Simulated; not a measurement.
**SiO2 (P4_2/mnm): cell relaxations under several functionals**

The task is cell relaxations under several functionals, for SiO2 (P4_2/mnm).

All numbers are computed with an electronic-structure code, driven from Python. The levels of theory stand in the script.

### 1 Starting point

It takes space group P4_2/mnm (No. 136, tetragonal). Conventional cell: a = 4.177 Å, b = 4.177 Å, c = 2.665 Å, α = 90.00°, β = 90.00°, γ = 90.00°. Around Si (site symmetry mmm) lie 6 O at 1.76 to 1.81 Å. Around O (site symmetry m2m) lie 3 Si at 1.76 to 1.81 Å.

The script holds or builds the structure itself.

### 2 The script

sio2_lattice.py reads:

```python
"""Relaxed cell of SiO2 under several functionals."""

import argparse
import logging
import sys

import dft as az
import numpy as np
from pymatgen.core import Lattice, Structure
from pymatgen.io.ase import AseAtomsAdaptor

logging.basicConfig(stream=sys.stdout, format="%(name)s: %(message)s")
log = logging.getLogger("run")
log.setLevel(logging.INFO)

parser = argparse.ArgumentParser(description="Relaxed cell of SiO2 under several functionals.")
parser.add_argument("--mesh", type=int, nargs=3, default=[6, 6, 8], help="k-point sampling")
parser.add_argument("--fmax", type=float, default=0.02, help="force threshold (eV/A)")
args = parser.parse_args()

def edges_and_angles(cell):
    cell = np.asarray(cell)
    a, b, c = np.linalg.norm(cell, axis=1)
    cosines = cell[1] @ cell[2] / (b * c), cell[0] @ cell[2] / (a * c), cell[0] @ cell[1] / (a * b)
    return (a, b, c, *np.degrees(np.arccos(cosines)))


def main() -> None:
    pmg_structure = Structure(
        Lattice([(4.1773, 0.0, 0.0), (0.0, 4.1773, 0.0), (0.0, 0.0, 2.6652)]),
        ["Si", "Si", "O", "O", "O", "O"],
        [
            (0.0, 0.0, 0.0),
            (0.5, 0.5, 0.5),
            (0.3059, 0.3059, 0.0),
            (0.1941, 0.8059, 0.5),
            (0.6941, 0.6941, 0.0),
            (0.8059, 0.1941, 0.5),
        ],
    )
    structure = az.Crystal.from_ase(AseAtomsAdaptor.get_atoms(pmg_structure))

    calc = (
        structure.calculation()
        .kpoints(*args.mesh)
        .occupations(az.OccupationsMethod.FIXED)
        .relax(cell=True, force_tolerance=args.fmax)
    )

    levels = [("rpbe", "none"), ("r2scan", "d4"), ("pbesol", "none"), ("pbe", "none")]
    log.info("level            a       b       c    alpha   beta  gamma  V/atom  steps")
    for name, dispersion in levels:
        seen = []
        run = calc.functional(name, dispersion=dispersion).session().plan()
        out = run.execute(on_event=lambda e: seen.append(e) if e["event"] == "relax_step" else None)
        cell = out.lattice.cell_ang
        label = name if dispersion == "none" else f"{name}+{dispersion}"
        print("{:13s} {:7.4f} {:7.4f} {:7.4f} {:6.2f} {:6.2f} {:6.2f}".format(label, *edges_and_angles(cell)), f"{abs(np.linalg.det(cell)) / len(out.lattice.sites):7.3f} {len(seen):5d}")


if __name__ == "__main__":
    main()
```

### 3 The run

Command:

```sh
python sio2_lattice.py
```

The log of the run:

```text
run: level            a       b       c    alpha   beta  gamma  V/atom  steps
DeckWarning: basis.ecutwfc = 420 eV, auto-derived from the records' recommended cutoffs: set by Si (normal level)
rpbe           4.2738  4.2738  2.6996  90.00  90.00  90.00   8.218    11
DeckWarning: basis.ecutwfc = 500 eV, auto-derived from the records' recommended cutoffs: set by Si (their level for a meta-GGA)
r2scan+d4      4.1749  4.1749  2.6654  90.00  90.00  90.00   7.743     4
pbesol         4.1944  4.1944  2.6785  90.00  90.00  90.00   7.854     8
pbe            4.2358  4.2358  2.6905  90.00  90.00  90.00   8.045     9
```

(Warnings from the package without file and line.)

Wall time 56 s (1 thread of Intel Xeon 6975P-C (Granite Rapids), shared host); peak memory 0.61 GiB.

### 4 What each run gave

From the records of these 4 runs:

```csv
run,functional,dispersion,energy (eV/atom),final volume (Å³/atom),pressure (GPa),gap on the mesh (eV),SCF cycles in all,CPU time (s)
1,rpbe,none,-593.2860,8.22,0.00,4.81,52,16
2,r2scan,d4,-593.3294,7.74,0.01,6.61,17,15
3,pbesol,none,-582.1367,7.85,0.01,5.35,34,11
4,pbe,none,-591.1698,8.05,0.03,5.04,41,12
```

Totals hang on method, basis and potentials, so only like runs compare.

### 5 How the relaxation of run 1 went

The steps of the relaxation:

```csv
step,energy from step 1 (eV/cell),largest force component (eV/Å),pressure (GPa),volume (Å³)
1,0.0000,0.0902,17.02,46.51
2,-0.0805,0.0047,9.19,47.58
3,-0.1145,0.0490,0.55,48.96
4,-0.1147,0.0171,0.25,49.07
5,-0.1148,0.0027,0.05,49.12
6,-0.1147,0.0001,0.00,49.14
7,-0.1357,0.0010,0.78,49.14
8,-0.1353,0.0000,0.05,49.29
9,-0.1364,0.0001,0.06,49.29
10,-0.1364,0.0000,0.00,49.31
11,-0.1364,0.0000,0.00,49.31
```

Step 1 is the start. Steps 7, 9, 11 each repeat the geometry before them on a plane-wave basis chosen anew, so the energy can jump there without any move.

|  | before | after | change |
| --- | --- | --- | --- |
| a (Å) | 4.177 | 4.274 | +2.3 % |
| b (Å) | 4.177 | 4.274 | +2.3 % |
| c (Å) | 2.665 | 2.700 | +1.3 % |
| volume (Å³/atom) | 7.75 | 8.22 | +6.0 % |
| shortest distance (Å) | 1.758 | 1.781 | +1.3 % |
| space group (0.01 Å) | P4_2/mnm | P4_2/mnm | same |

The run keeps the 16 symmetry operations of the start, so it could not have lowered the symmetry.

### 6 The relaxation of run 4, step by step

Relaxation path:

| step | E - E(step 1) (eV/cell) | largest force component (eV/Å) | pressure (GPa) | volume (Å³) |
| --- | --- | --- | --- | --- |
| 1 | 0.0000 | 0.0575 | 11.21 | 46.51 |
| 2 | -0.0328 | 0.0028 | 6.10 | 47.21 |
| 3 | -0.0447 | 0.0258 | 0.24 | 48.11 |
| 4 | -0.0446 | 0.0116 | 0.18 | 48.14 |
| 5 | -0.0445 | 0.0027 | 0.07 | 48.17 |
| 6 | -0.0445 | 0.0001 | 0.00 | 48.18 |
| 7 | -0.0579 | 0.0006 | 0.51 | 48.18 |
| 8 | -0.0575 | 0.0005 | 0.02 | 48.27 |
| 9 | -0.0583 | 0.0004 | 0.03 | 48.27 |

Step 1 is the start. Steps 7, 9 each repeat the geometry before them on a plane-wave basis chosen anew, so the energy can jump there without any move.

|  | before | after | change |
| --- | --- | --- | --- |
| a (Å) | 4.177 | 4.236 | +1.4 % |
| b (Å) | 4.177 | 4.236 | +1.4 % |
| c (Å) | 2.665 | 2.690 | +0.9 % |
| volume (Å³/atom) | 7.75 | 8.05 | +3.8 % |
| shortest distance (Å) | 1.758 | 1.774 | +0.9 % |
| space group (0.01 Å) | P4_2/mnm | P4_2/mnm | same |

Forces and stress were held to the start's 16 operations: a distortion of lower symmetry was not tested.

### 7 Results

| quantity | value |
| --- | --- |
| runs compared | 4 |
| relaxed volume | 7.74 (r2scan d4) to 8.22 Å³/atom (rpbe) |
| gap on the mesh | 4.81 (rpbe) to 6.61 eV (r2scan) |

What this shows: From smallest to largest: r2SCAN+D4 (7.74 Å³ an atom, -0.1 % against the start), PBEsol (7.85 Å³ an atom, +1.3 % against the start), PBE (8.05 Å³ an atom, +3.8 % against the start) and RPBE (8.22 Å³ an atom, +6.0 % against the start). The spread is 6.1 % in volume. In run 1, over 7 moves the cell grew by 6.0 % in volume, and the space group stayed P4_2/mnm. In run 4, over 6 moves the cell grew by 3.8 % in volume, and the space group stayed P4_2/mnm.
